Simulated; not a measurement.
**InGaN2: from a guess to a relaxed structure**

Where does this trial cell of InGaN2 go when cell and atoms are let free?

Method: DFT PBE, scalar-relativistic, plane waves, PAW.

### 1 The system as given

The structure is trigonal, space group P-3m1 (No. 164). The conventional cell has a = 3.430 Å, b = 3.430 Å, c = 5.806 Å, α = 90.00°, β = 90.00°, γ = 120.00°. In (site symmetry -3m) is surrounded by 6 N at 2.52 Å. Ga (site symmetry -3m) has 6 N at 2.40 Å as nearest neighbours. N (site symmetry 3m) has 3 Ga at 2.40 Å and 3 In at 2.52 Å as nearest neighbours.

Coordinates:

```
In Ga N
1.0
     3.43046    0.00000    0.00000
    -1.71523    2.97086    0.00000
     0.00000    0.00000    5.80623
In Ga N
1 1 2
Direct
  0.00000 0.00000 0.50000
  0.00000 0.00000 0.00000
  0.33333 0.66667 0.23212
  0.66667 0.33333 0.76788
```

Recipe of the guess: species swapped into a database cell of ScAgSe2 (P-3m1, No. 164), with Ga on the Sc sites, In on the Ag sites and N on the Se sites. The dimensions are guesses.

### 2 The guess as it stands, on a coarse mesh

The input, input.yaml:

```yaml
crystal:
  lattice:
    - [3.43045592, 0.0, 0.0]
    - [-1.71522796, 2.97086197, 0.0]
    - [0.0, 0.0, 5.80622647]
  atoms:
    - { symbol: In, position: [0.0, 0.0, 0.5] }
    - { symbol: Ga, position: [0.0, 0.0, 0.0] }
    - { symbol: "N", position: [0.33333333, 0.66666667, 0.23212153] }
    - { symbol: "N", position: [0.66666667, 0.33333333, 0.76787847] }
basis:
  ecutwfc: 420
kpoints:
  mp_grid: { grid: [6, 6, 4] }
hamiltonian:
  xc: pbe
scf:
  occupations: { method: gaussian, width: 0.1 }
  lower_state_search: "off"
output:
  forces: true
  stress: true
  eigenvalues: true
```

The run is started by

```console
dft run input.yaml --threads 1 --pin off --max-ram 2048MiB --backend cpu --events-out ev --progress --plain --runs-dir out
```

What it wrote, cut to the lines that bear on the results:

```text
[...]
SCF converged after 7 iterations
Free energy (F): -10146.246480 eV
[...]
E sigma→0 (E₀):  -10146.244683 eV
Entropy (-TS):   -0.003593 eV (-0.898 meV/atom)
Fermi energy:    8.591917 eV
[...]
--- Forces (eV/Å), atoms counted from 1 ---
  atom   1  In     0.00000000    -0.00000000     0.00000000
  atom   2  Ga    -0.00000000    -0.00000000     0.00000000
  atom   3  N      0.00000000     0.00000000    -0.15094539
  atom   4  N      0.00000000    -0.00000000     0.15094539
[...]
--- Stress (GPa, compression-positive) ---
      -21.735259      -0.000000      -0.000000
        0.000000     -21.735259       0.000000
       -0.000000       0.000000     -22.655009
  P = ⅓ Tr σ = -22.0418 GPa (-220.418 kbar)
--- Band table (eV; the first three rows and the last of 24) ---
  k-point 0: bands = ["-5.9364", "-5.7530", "-5.7530", "-5.7215", "-5.7215", "-5.6086", "-5.4187", "-5.4187", "-5.3325", "-5.2348", "-5.2348", "-4.0884", "2.2564", "6.8152", "7.9278", "8.1398", "8.1398", "8.4588", "8.4588", "11.2506", "13.7982", "16.6557"]
[...]
```

It took 2.4 s on 1 thread of Arm Neoverse V1, shared host; peak memory 0.34 GiB.

The probe gives pressure -22.0 GPa, largest force 0.15 eV/Å, gap on this mesh none (metal). A guess like this is first relaxed loosely on the coarse mesh.

### 3 Spin check on a coarse mesh

input.yaml, as its differences from that of step 2:

```diff
@@ -8,4 +8,4 @@
     - { symbol: Ga, position: [0.0, 0.0, 0.0] }
-    - { symbol: "N", position: [0.33333333, 0.66666667, 0.23212153] }
-    - { symbol: "N", position: [0.66666667, 0.33333333, 0.76787847] }
+    - { symbol: "N", position: [0.33333333, 0.66666667, 0.23212153], spin: 1.0 }
+    - { symbol: "N", position: [0.66666667, 0.33333333, 0.76787847], spin: 1.0 }
 basis:
@@ -23 +23,4 @@
   eigenvalues: true
+  populations: true
+magnetization:
+  spin_polarized: true
```

The run is started by

```console
dft run input.yaml --threads 1 --pin off --max-ram 2048MiB --backend cpu --events-out ev --progress --plain --runs-dir out
```

What it wrote, cut to the lines that bear on the results:

```text
[...]
SCF converged after 16 iterations
Magnetization: -0.0000 μB (18.0000 up, 18.0000 down)
Absolute magnetization: 0.0000 μB (∫|ρ↑−ρ↓|, with the PAW one-centre terms)
Spin contamination: 0.0000 ħ² per cell (⟨S²⟩ above its minimum at these occupations)
[...]
        0.000000     -21.735562       0.000000
       -0.000000       0.000000     -22.655316
  P = ⅓ Tr σ = -22.0421 GPa (-220.421 kbar)
--- Band table (eV; the first three rows and the last of 48) ---
[... band rows left out ...]
[...]
--- Löwdin populations: 4 sites ---
  site symbol       q [e]    m [muB]
     0     In     12.1764     0.0000
     1     Ga     12.3648     0.0000
     2      N      5.6862    -0.0000
     3      N      5.6862    -0.0000
  spilling = 0.002401 (of n_electrons = 36.000000)
```

Wall time 6.9 s (1 thread of Arm Neoverse V1, shared host); peak memory 0.36 GiB.

Site by site:

| atom | Löwdin electrons |
| --- | --- |
| In1 | 12.18 |
| Ga2 | 12.36 |
| N3 | 5.69 |
| N4 | 5.69 |

The same cell is solved with trial moments on N. The largest site moment that stays is 0.00 μB and the cell's total 0.00 μB. The workflow keeps spin only above 0.25 μB on a site, so the next run goes without spin.

### 4 Rough relaxation on the coarse mesh

The input, input.yaml:

```yaml
crystal:
  lattice:
    - [3.43045592, 0.0, 0.0]
    - [-1.71522796, 2.97086197, 0.0]
    - [0.0, 0.0, 5.80622647]
  atoms:
    - { symbol: In, position: [0.0, 0.0, 0.5] }
    - { symbol: Ga, position: [0.0, 0.0, 0.0] }
    - { symbol: "N", position: [0.33333333, 0.66666667, 0.23212153] }
    - { symbol: "N", position: [0.66666667, 0.33333333, 0.76787847] }
basis:
  ecutwfc: 420
kpoints:
  mp_grid: { grid: [6, 6, 4] }
hamiltonian:
  xc: pbe
scf:
  occupations: { method: gaussian, width: 0.1 }
  lower_state_search: "off"
output:
  forces: true
  stress: true
  eigenvalues: true
relax:
  adjacent_minimum: "off"
  f_tol: 0.04
  max_steps: 70
  cell: { stress_tol: 0.4 }
```

The run is started by

```console
dft run input.yaml --threads 1 --pin off --max-ram 2048MiB --backend cpu --events-out ev --progress --plain --runs-dir out
```

What it wrote:

```text
Warning: RAYON_NUM_THREADS=1 ignored (pool sized by the plan → 1); use --threads N
Engine: dft, aarch64-unknown-linux-gnu
Pseudopotentials: kind: paw
Pseudopotential: In, paw, valence charge 13, recommended cutoff 420 eV (normal), In.paw
Pseudopotential: Ga, paw, valence charge 13, recommended cutoff 420 eV (normal), Ga.paw
Pseudopotential: N, paw, valence charge 5, recommended cutoff 420 eV (normal), N.paw
Functional definition: PBE
  parameter kappa = 0.804
  parameter beta = 0.06672455060314922
  exchange = pbe_x(kappa = kappa, mu = beta*pi^2/3)
  correlation = pbe_c(beta = beta)
Crystal: 4 atoms, lattice volume = 59.174 Å³
Basis set: ecut = 420 eV, 1135 PW (Γ), exchange–correlation on 48×48×80 points (8 copies of the dense FFT grid, shifted against one another)
Bands: 22, of which v1, the nominal top of the filled ones, is band 18 counted from 1 (17 counted from 0)
Symmetry: 12 space group operations
Space group: P-3m1 (ITA 164), of the structure as read, at distance tolerance 3.9e-5 Å
k-points: 24 of 144
Non-local potential: In, projectors of the file, l = 0: 2, l = 1: 2, l = 2: 2, l = 3: 2
Non-local potential: Ga, projectors of the file, l = 0: 2, l = 1: 2, l = 2: 3, l = 3: 1
Non-local potential: N, projectors of the file, l = 0: 2, l = 1: 2, l = 2: 1
PAW form: soft (Blöchl's): semilocal exchange-correlation on the pseudo side does not see the compensation charge
PAW one-centre angular grid: In, 590 points (default); XC on 64 Gauss nodes
PAW one-centre angular grid: Ga, 590 points (default); XC on 64 Gauss nodes
PAW one-centre angular grid: N, 110 points (default); XC on 64 Gauss nodes
Initial density: superposition of atomic densities (neutral atoms: chi_scale 0, normalization atom), corrected by the library's trained network
Initial wavefunctions: pseudopotential atomic-orbital guess
Functional: x = pbe(κ = 0.804, μ = 0.2195149727645171), c = pbe(β = 0.06672455060314922)
SCF iter   1: F=—  HF=-10146.251263 eV  |F-HF|=—  |Δ(HF+E_count)|=         —  Δρ=5.70e-3  dr2=1.46e-2  ethr=1.77e-3  ⟨swp⟩=5.1  Hψ=2290  notcnv=0
preconditioner: auto → Resta (q_TF=auto, 2.511 Å⁻¹)  ε∞=5.2  [insulator: Δε(μ)=0.163 eV  Ē_g=14.178 eV  σ=0.100 eV  W_gap=0.75  n_scr=22 (ndim 8)  ℏωp=29.0 eV  f_vac=0.000  D(μ)=0.50/eV (n_scr^D=2)  ε∞_Penn≈5.2]
SCF iter   2: F=—  HF=-10146.247260 eV  |F-HF|=—  |Δ(HF+E_count)|=   4.00e-3  Δρ=2.74e-3  dr2=3.49e-3  ethr=4.05e-5  ⟨swp⟩=1.1  Hψ=725  notcnv=0
SCF iter   3: F=—  HF=-10146.246517 eV  |F-HF|=—  |Δ(HF+E_count)|=   7.43e-4  Δρ=4.73e-4  dr2=7.66e-5  ethr=9.71e-6  ⟨swp⟩=2.5  Hψ=746  notcnv=0
SCF iter   4: F=—  HF=-10146.246480 eV  |F-HF|=—  |Δ(HF+E_count)|=   3.65e-5  Δρ=1.37e-4  dr2=1.08e-5  ethr=2.13e-7  ⟨swp⟩=2.0  Hψ=812  notcnv=0
SCF iter   5: F=—  HF=-10146.246481 eV  |F-HF|=—  |Δ(HF+E_count)|=   6.29e-7  Δρ=5.88e-5  dr2=2.04e-6  ethr=3.01e-8  ⟨swp⟩=2.4  Hψ=917  notcnv=0
SCF iter   6: F=—  HF=-10146.246480 eV  |F-HF|=—  |Δ(HF+E_count)|=   1.13e-6  Δρ=2.72e-5  dr2=3.68e-7  ethr=5.66e-9  ⟨swp⟩=2.0  Hψ=855  notcnv=0
SCF iter   7: F=-10146.246480 eV  HF=-10146.246480 eV  |F-HF|=8.37e-11  |Δ(HF+E_count)|=   6.17e-8  Δρ=5.70e-6  dr2=1.93e-8  ethr=2.78e-10  ⟨swp⟩=4.8  Hψ=2057  notcnv=0
SCF 1 converged in 7 iterations: F = -10146.246480 eV  dr2 = 1.93e-8
relax step   1: F+E_penalty+E_count = -10146.24647979 eV  Δ(F+E_penalty+E_count) = +0.000e0 eV  max|allowed force component| = 1.509e-1 eV/Å  Δτ_max = 0.0000 Å  P = -22.042 GPa  Ω = 59.174 Å³  (7 SCF iters, dr2 threshold 1.00e-7 eV, accepted)
Crystal: 4 atoms, lattice volume = 51.090 Å³
Basis set: ecut = 420 eV, 1015 PW (Γ), exchange–correlation on 48×48×80 points (8 copies of the dense FFT grid, shifted against one another)
Initial density: handed on by an earlier stage of this run
Initial wavefunctions: those handed on with the density
iter 1 solved again at ethr=7.00e-4 eV; its pass at ethr=3.10e-3 eV (dr2=2.52e-1 eV) is discarded
SCF iter   1: F=—  HF=-10147.213381 eV  |F-HF|=—  |Δ(HF+E_count)|=         —  Δρ=2.09e-2  dr2=2.51e-1  ethr=7.00e-4  ⟨swp⟩=1.0  Hψ=2867  notcnv=0
preconditioner: auto → Resta (q_TF=auto, 2.574 Å⁻¹)  ε∞=5.3  [insulator: Δε(μ)=1.145 eV  Ē_g=15.118 eV  σ=0.100 eV  W_gap=0.88  n_scr=22 (ndim 8)  ℏωp=31.2 eV  f_vac=0.000  D(μ)=0.37/eV (n_scr^D=2)  ε∞_Penn≈5.3]
SCF iter   2: F=—  HF=-10147.161875 eV  |F-HF|=—  |Δ(HF+E_count)|=   5.15e-2  Δρ=9.00e-3  dr2=5.05e-2  ethr=6.97e-4  ⟨swp⟩=2.1  Hψ=719  notcnv=0
SCF iter   3: F=—  HF=-10147.150899 eV  |F-HF|=—  |Δ(HF+E_count)|=   1.10e-2  Δρ=1.92e-3  dr2=1.18e-3  ethr=1.40e-4  ⟨swp⟩=2.0  Hψ=710  notcnv=0
SCF iter   4: F=—  HF=-10147.151142 eV  |F-HF|=—  |Δ(HF+E_count)|=   2.43e-4  Δρ=7.70e-4  dr2=2.28e-4  ethr=3.29e-6  ⟨swp⟩=2.1  Hψ=882  notcnv=0
SCF iter   5: F=—  HF=-10147.150944 eV  |F-HF|=—  |Δ(HF+E_count)|=   1.98e-4  Δρ=1.75e-4  dr2=1.37e-5  ethr=6.34e-7  ⟨swp⟩=2.0  Hψ=955  notcnv=0
SCF iter   6: F=—  HF=-10147.150939 eV  |F-HF|=—  |Δ(HF+E_count)|=   5.26e-6  Δρ=3.93e-5  dr2=1.03e-6  ethr=3.79e-8  ⟨swp⟩=2.0  Hψ=791  notcnv=0
SCF iter   7: F=-10147.150940 eV  HF=-10147.150940 eV  |F-HF|=7.17e-9  |Δ(HF+E_count)|=   5.77e-7  Δρ=1.04e-5  dr2=6.71e-8  ethr=1.11e-9  ⟨swp⟩=5.3  Hψ=2267  notcnv=0
SCF 2 converged in 7 iterations: F = -10147.150940 eV  dr2 = 6.71e-8
relax step   2: F+E_penalty+E_count = -10147.15093970 eV  Δ(F+E_penalty+E_count) = -9.045e-1 eV  max|allowed force component| = 4.356e-1 eV/Å  Δτ_max = 0.0084 Å  P = -11.267 GPa  Ω = 51.090 Å³  energy of the carried Pulay correction = +1.781e-2 eV  (7 SCF iters, dr2 threshold 4.00e-7 eV, accepted)
Crystal: 4 atoms, lattice volume = 44.922 Å³
Basis set: ecut = 420 eV, 895 PW (Γ), exchange–correlation on 48×48×80 points (8 copies of the dense FFT grid, shifted against one another)
iter 1 solved again at ethr=6.20e-4 eV; its pass at ethr=3.10e-3 eV (dr2=2.23e-1 eV) is discarded
SCF iter   1: F=—  HF=-10147.360413 eV  |F-HF|=—  |Δ(HF+E_count)|=         —  Δρ=2.13e-2  dr2=2.23e-1  ethr=6.20e-4  ⟨swp⟩=1.0  Hψ=3138  notcnv=0
preconditioner: auto → Resta (q_TF=auto, 2.629 Å⁻¹)  ε∞=5.4  [insulator: Δε(μ)=0.365 eV  Ē_g=15.904 eV  σ=0.100 eV  W_gap=0.99  n_scr=22 (ndim 8)  ℏωp=33.2 eV  f_vac=0.000  D(μ)=0.01/eV (n_scr^D=0)  ε∞_Penn≈5.4]
SCF iter   2: F=—  HF=-10147.313596 eV  |F-HF|=—  |Δ(HF+E_count)|=   4.68e-2  Δρ=9.29e-3  dr2=4.58e-2  ethr=6.20e-4  ⟨swp⟩=2.2  Hψ=716  notcnv=0
SCF iter   3: F=—  HF=-10147.303977 eV  |F-HF|=—  |Δ(HF+E_count)|=   9.62e-3  Δρ=2.15e-3  dr2=1.15e-3  ethr=1.27e-4  ⟨swp⟩=2.0  Hψ=744  notcnv=0
SCF iter   4: F=—  HF=-10147.303760 eV  |F-HF|=—  |Δ(HF+E_count)|=   2.17e-4  Δρ=8.92e-4  dr2=2.37e-4  ethr=3.20e-6  ⟨swp⟩=2.1  Hψ=948  notcnv=0
SCF iter   5: F=—  HF=-10147.303725 eV  |F-HF|=—  |Δ(HF+E_count)|=   3.47e-5  Δρ=2.32e-4  dr2=2.03e-5  ethr=6.59e-7  ⟨swp⟩=2.1  Hψ=874  notcnv=0
SCF iter   6: F=—  HF=-10147.303735 eV  |F-HF|=—  |Δ(HF+E_count)|=   9.42e-6  Δρ=3.78e-5  dr2=6.83e-7  ethr=5.65e-8  ⟨swp⟩=2.0  Hψ=947  notcnv=0
SCF iter   7: F=-10147.303735 eV  HF=-10147.303735 eV  |F-HF|=4.37e-9  |Δ(HF+E_count)|=   3.83e-7  Δρ=8.19e-6  dr2=3.00e-8  ethr=1.11e-9  ⟨swp⟩=5.1  Hψ=2354  notcnv=0
SCF 3 converged in 7 iterations: F = -10147.303735 eV  dr2 = 3.00e-8
relax step   3: F+E_penalty+E_count = -10147.30373506 eV  Δ(F+E_penalty+E_count) = -1.528e-1 eV  max|allowed force component| = 2.612e-1 eV/Å  Δτ_max = 0.0716 Å  P = +7.121 GPa  Ω = 44.922 Å³  energy of the carried Pulay correction = +3.327e-2 eV  (7 SCF iters, dr2 threshold 4.00e-7 eV, accepted)
[... 11 lines left out ...]
relax step   4: F+E_penalty+E_count = -10147.34530602 eV  Δ(F+E_penalty+E_count) = -4.157e-2 eV  max|allowed force component| = 4.144e-2 eV/Å  Δτ_max = 0.0256 Å  P = -0.735 GPa  Ω = 47.127 Å³  energy of the carried Pulay correction = +2.754e-2 eV  (6 SCF iters, dr2 threshold 4.00e-7 eV, accepted)
[... 11 lines left out ...]
relax step   5: F+E_penalty+E_count = -10147.34930106 eV  Δ(F+E_penalty+E_count) = -3.995e-3 eV  max|allowed force component| = 1.823e-2 eV/Å  Δτ_max = 0.0060 Å  P = -0.127 GPa  Ω = 46.886 Å³  energy of the carried Pulay correction = +2.815e-2 eV  (6 SCF iters, dr2 threshold 4.00e-7 eV, accepted)
[... 10 lines left out ...]
relax step   6: F+E_penalty+E_count = -10147.33622182 eV  Δ(F+E_penalty+E_count) = +1.308e-2 eV  max|allowed force component| = 1.698e-2 eV/Å  Δτ_max = 0.0000 Å  P = -0.441 GPa  Ω = 46.886 Å³  stress off target by 5.30e-1 GPa  SCF on the basis re-selected at this cell (its energy is not comparable with the rows above)  (6 SCF iters)
[... 13 lines left out ...]
relax step   7: F+E_penalty+E_count = -10147.33678824 eV  Δ(F+E_penalty+E_count) = -5.664e-4 eV  max|allowed force component| = 3.711e-3 eV/Å  Δτ_max = 0.0016 Å  P = +0.021 GPa  Ω = 46.760 Å³  energy of the carried Pulay correction = +3.791e-4 eV  (6 SCF iters, dr2 threshold 4.00e-7 eV, accepted)
iter 1 solved again at ethr=9.89e-9 eV; its pass at ethr=3.10e-3 eV (dr2=3.56e-6 eV) is discarded
SCF iter   1: F=—  HF=-10147.336520 eV  |F-HF|=—  |Δ(HF+E_count)|=         —  Δρ=1.04e-5  dr2=1.01e-8  ethr=9.89e-9  ⟨swp⟩=3.8  Hψ=3814  notcnv=0
preconditioner: auto → Resta (q_TF=auto, 2.612 Å⁻¹)  ε∞=5.3  [insulator: Δε(μ)=1.210 eV  Ē_g=15.642 eV  σ=0.100 eV  W_gap=0.88  n_scr=22 (ndim 8)  ℏωp=32.6 eV  f_vac=0.000  D(μ)=0.37/eV (n_scr^D=2)  ε∞_Penn≈5.3]
SCF iter   2: F=—  HF=-10147.336541 eV  |F-HF|=—  |Δ(HF+E_count)|=   2.13e-5  Δρ=5.55e-6  dr2=2.62e-9  ethr=2.80e-11  ⟨swp⟩=2.0  Hψ=961  notcnv=0
iter 3 did not close the SCF: its close was put off for the readings that it lacked (scf_convergence_deferred on its scf_iter line)
SCF iter   3: F=-10147.336541 eV  HF=-10147.336541 eV  |F-HF|=1.62e-10  |Δ(HF+E_count)|=   6.94e-9  Δρ=1.23e-6  dr2=1.62e-10  ethr=7.29e-12  ⟨swp⟩=2.0  Hψ=958  notcnv=0
iter 4 did not close the SCF: its close was put off for the readings that it lacked (scf_convergence_deferred on its scf_iter line)
SCF iter   4: F=-10147.336541 eV  HF=-10147.336541 eV  |F-HF|=1.09e-11  |Δ(HF+E_count)|=  3.37e-10  Δρ=3.70e-7  dr2=3.68e-11  ethr=1.00e-12  ⟨swp⟩=2.0  Hψ=932  notcnv=0
iter 5 did not close the SCF: its close was put off for the readings that it lacked (scf_convergence_deferred on its scf_iter line)
SCF iter   5: F=-10147.336541 eV  HF=-10147.336541 eV  |F-HF|=3.64e-12  |Δ(HF+E_count)|=  3.64e-12  Δρ=1.00e-7  dr2=4.70e-12  ethr=1.00e-12  ⟨swp⟩=1.0  Hψ=528  notcnv=0
iter 6 did not close the SCF: its close was put off for the readings that it lacked (scf_convergence_deferred on its scf_iter line)
SCF iter   6: F=-10147.336541 eV  HF=-10147.336541 eV  |F-HF|=3.64e-12  |Δ(HF+E_count)|=  3.64e-12  Δρ=2.24e-8  dr2=2.47e-13  ethr=1.00e-12  ⟨swp⟩=1.0  Hψ=528  notcnv=0
SCF iter   7: F=-10147.336541 eV  HF=-10147.336541 eV  |F-HF|=1.82e-12  |Δ(HF+E_count)|=  3.64e-12  Δρ=4.15e-9  dr2=7.56e-15  ethr=1.00e-12  ⟨swp⟩=1.0  Hψ=1152  notcnv=0
SCF 8 converged in 7 iterations: F = -10147.336541 eV  dr2 = 7.56e-15
relax step   8: F+E_penalty+E_count = -10147.33654145 eV  Δ(F+E_penalty+E_count) = +2.468e-4 eV  max|allowed force component| = 3.799e-3 eV/Å  Δτ_max = 0.0000 Å  P = +0.015 GPa  Ω = 46.760 Å³  stress off target by 1.76e-2 GPa  SCF on the basis re-selected at this cell (its energy is not comparable with the rows above)  (7 SCF iters)
basis re-selected at this cell: Δ(F+E_penalty+E_count) = +2.468e-4 eV, ΔP = -0.006 GPa vs the last step (what re-selecting the basis moved, of the pressure what is left beyond the Pulay correction that the steps carried, after the strain that the cell walked since its last selection, with what the two solves' SCF thresholds leave and, on support functions, any second-order correction that the steps lacked; it is no measure of the basis error at this ecutwfc). This SCF's stress stands 1.76e-2 GPa from its target on what of the cell is left free (relax.cell.stress_tol is 4.00e-1 GPa) and its largest allowed force component is 3.80e-3 eV/Å (relax.f_tol is 4.00e-2 eV/Å): within both
SCF converged after 7 iterations
Free energy (F): -10147.336541 eV
Harris-Foulkes:  -10147.336541 eV  (|F-HF|=1.82e-12)
Internal energy: -10147.334705 eV  (E = F + TS)
E sigma→0 (E₀):  -10147.335623 eV
Entropy (-TS):   -0.001836 eV (-0.459 meV/atom)
Fermi energy:    12.234214 eV
--- Per-component energies (eV) ---
  E_band       = 64.268771
  E_kinetic    = 617.692389
  E_local      = -2848.694583  (includes V_loc(G=0)·N_el)
  E_nonlocal   = 892.456993
  E_hartree    = 1240.370582
  E_xc         = -401.856553
  E_vxc        = -307.286658  (∫ρ·V_xc dr)
  E_paw        = -6408.920814  (= ΣΔE_a)
  E_vpaw       = -770.640627  (= ΣTr[D̂ρ^β])
  E_aug_tail   = 0.000097  (compensation charges beyond the density's cutoff)
  E_ewald      = -3238.382815
  E_smearing   = -0.001836  (= −TS)
  E_closure    = -0.000000  (closes the sum)
  Σ components = -10147.336541   (vs F -10147.336541, Δ=0.00e0)
--- Forces (eV/Å), atoms counted from 1 ---
  atom   1  In     0.00000000     0.00000000     0.00000000
  atom   2  Ga     0.00000000    -0.00000000     0.00000000
  atom   3  N      0.00000000     0.00000000    -0.00379926
  atom   4  N     -0.00000000    -0.00000000     0.00379926
  max |Σ_I F_I| component: 3.70e-17 eV/Å
--- Stress (GPa, compression-positive) ---
        0.014219      -0.000000      -0.000000
        0.000000       0.014219      -0.000000
       -0.000000      -0.000000       0.017570
  P = ⅓ Tr σ = 0.0153 GPa (0.153 kbar)
--- Band table (eV; the first three rows and the last of 24) ---
  k-point 0: bands = ["-3.7976", "-2.4049", "-2.0945", "-2.0945", "-1.9728", "-1.9728", "-1.9129", "-1.9129", "-1.8337", "-1.5949", "-1.5949", "-1.4988", "4.6064", "11.1190", "11.5626", "11.5626", "12.0873", "12.0873", "12.0977", "15.8733", "19.3418", "21.7440"]
  k-point 1: bands = ["-3.5665", "-2.3287", "-2.0640", "-2.0640", "-2.0106", "-1.9630", "-1.9630", "-1.9125", "-1.9125", "-1.8508", "-1.6404", "-1.6404", "5.3810", "9.3280", "11.6384", "11.6384", "12.0342", "12.0342", "13.6959", "15.8464", "19.2812", "21.8877"]
  k-point 2: bands = ["-3.1040", "-2.6298", "-2.1568", "-2.0614", "-2.0224", "-2.0224", "-1.9771", "-1.9771", "-1.8832", "-1.8832", "-1.7018", "-1.7018", "7.1235", "7.2234", "11.7492", "11.7492", "11.9460", "11.9460", "15.1680", "15.2516", "19.4641", "21.0509"]
  k-point 23: bands = ["-2.9165", "-2.9165", "-2.0339", "-2.0339", "-1.9555", "-1.8931", "-1.8931", "-1.8398", "-1.8248", "-1.8248", "0.5774", "0.5774", "5.7496", "6.7015", "7.4174", "7.4174", "11.5812", "11.5812", "16.5660", "16.8235", "16.8235", "16.9667"]
--- Relaxed structure (6 steps of the walk, 6 accepted, 2 SCFs on fresh bases) ---
  F+E_penalty+E_count = -10147.33654145 eV   max|allowed force component| = 3.799e-3 eV/Å   (the final SCF, on the basis selected at the relaxed cell)
  cell:  # Å, volume = 46.7599 Å³
    - [3.1529104299877457, -1.0031364277582887e-33, -3.692948729200851e-17]
    - [-1.5764552149938729, 2.730500528226305, 1.8464743646004256e-17]
    - [-6.250509312967735e-17, -2.2956993662114245e-33, 5.431493015522157]
  atoms:
    - { symbol: In, position: [1.5407439555097887e-33, -6.212617351426076e-35, 0.49999999999999994] }
    - { symbol: Ga, position: [-4.498535947561412e-34, 2.512058320359242e-34, 1.934921312543786e-34] }
    - { symbol: N, position: [0.3333333333333333, 0.6666666666666666, 0.22487142360079937] }
    - { symbol: N, position: [0.6666666666666666, 0.3333333333333333, 0.7751285763992005] }
```

Run time: 17 s. Hardware: 1 thread of Arm Neoverse V1, shared host; peak memory 0.35 GiB.

The steps of the relaxation:

| step | E - E(step 1) (eV/cell) | largest force component (eV/Å) | pressure (GPa) | volume (Å³) |
| --- | --- | --- | --- | --- |
| 1 | 0.0000 | 0.1509 | -22.04 | 59.17 |
| 2 | -0.9045 | 0.4356 | -11.27 | 51.09 |
| 3 | -1.0573 | 0.2612 | 7.12 | 44.92 |
| 4 | -1.0988 | 0.0414 | -0.73 | 47.13 |
| 5 | -1.1028 | 0.0182 | -0.13 | 46.89 |
| 6 | -1.0897 | 0.0170 | -0.44 | 46.89 |
| 7 | -1.0903 | 0.0037 | 0.02 | 46.76 |
| 8 | -1.0901 | 0.0038 | 0.02 | 46.76 |

Step 1 is the start. Steps 6, 8 each repeat the geometry before them on a plane-wave basis chosen anew, so the energy can jump there without any move.

|  | before | after | change |
| --- | --- | --- | --- |
| a (Å) | 3.430 | 3.153 | -8.1 % |
| b (Å) | 3.430 | 3.153 | -8.1 % |
| c (Å) | 5.806 | 5.431 | -6.5 % |
| volume (Å³/atom) | 14.79 | 11.69 | -21.0 % |
| shortest distance (Å) | 2.396 | 2.192 | -8.5 % |
| space group (0.01 Å) | P-3m1 | P-3m1 | same |

Forces and stress were held to the start's 12 operations: a distortion of lower symmetry was not tested.

(Continued in part 2 of 2.)
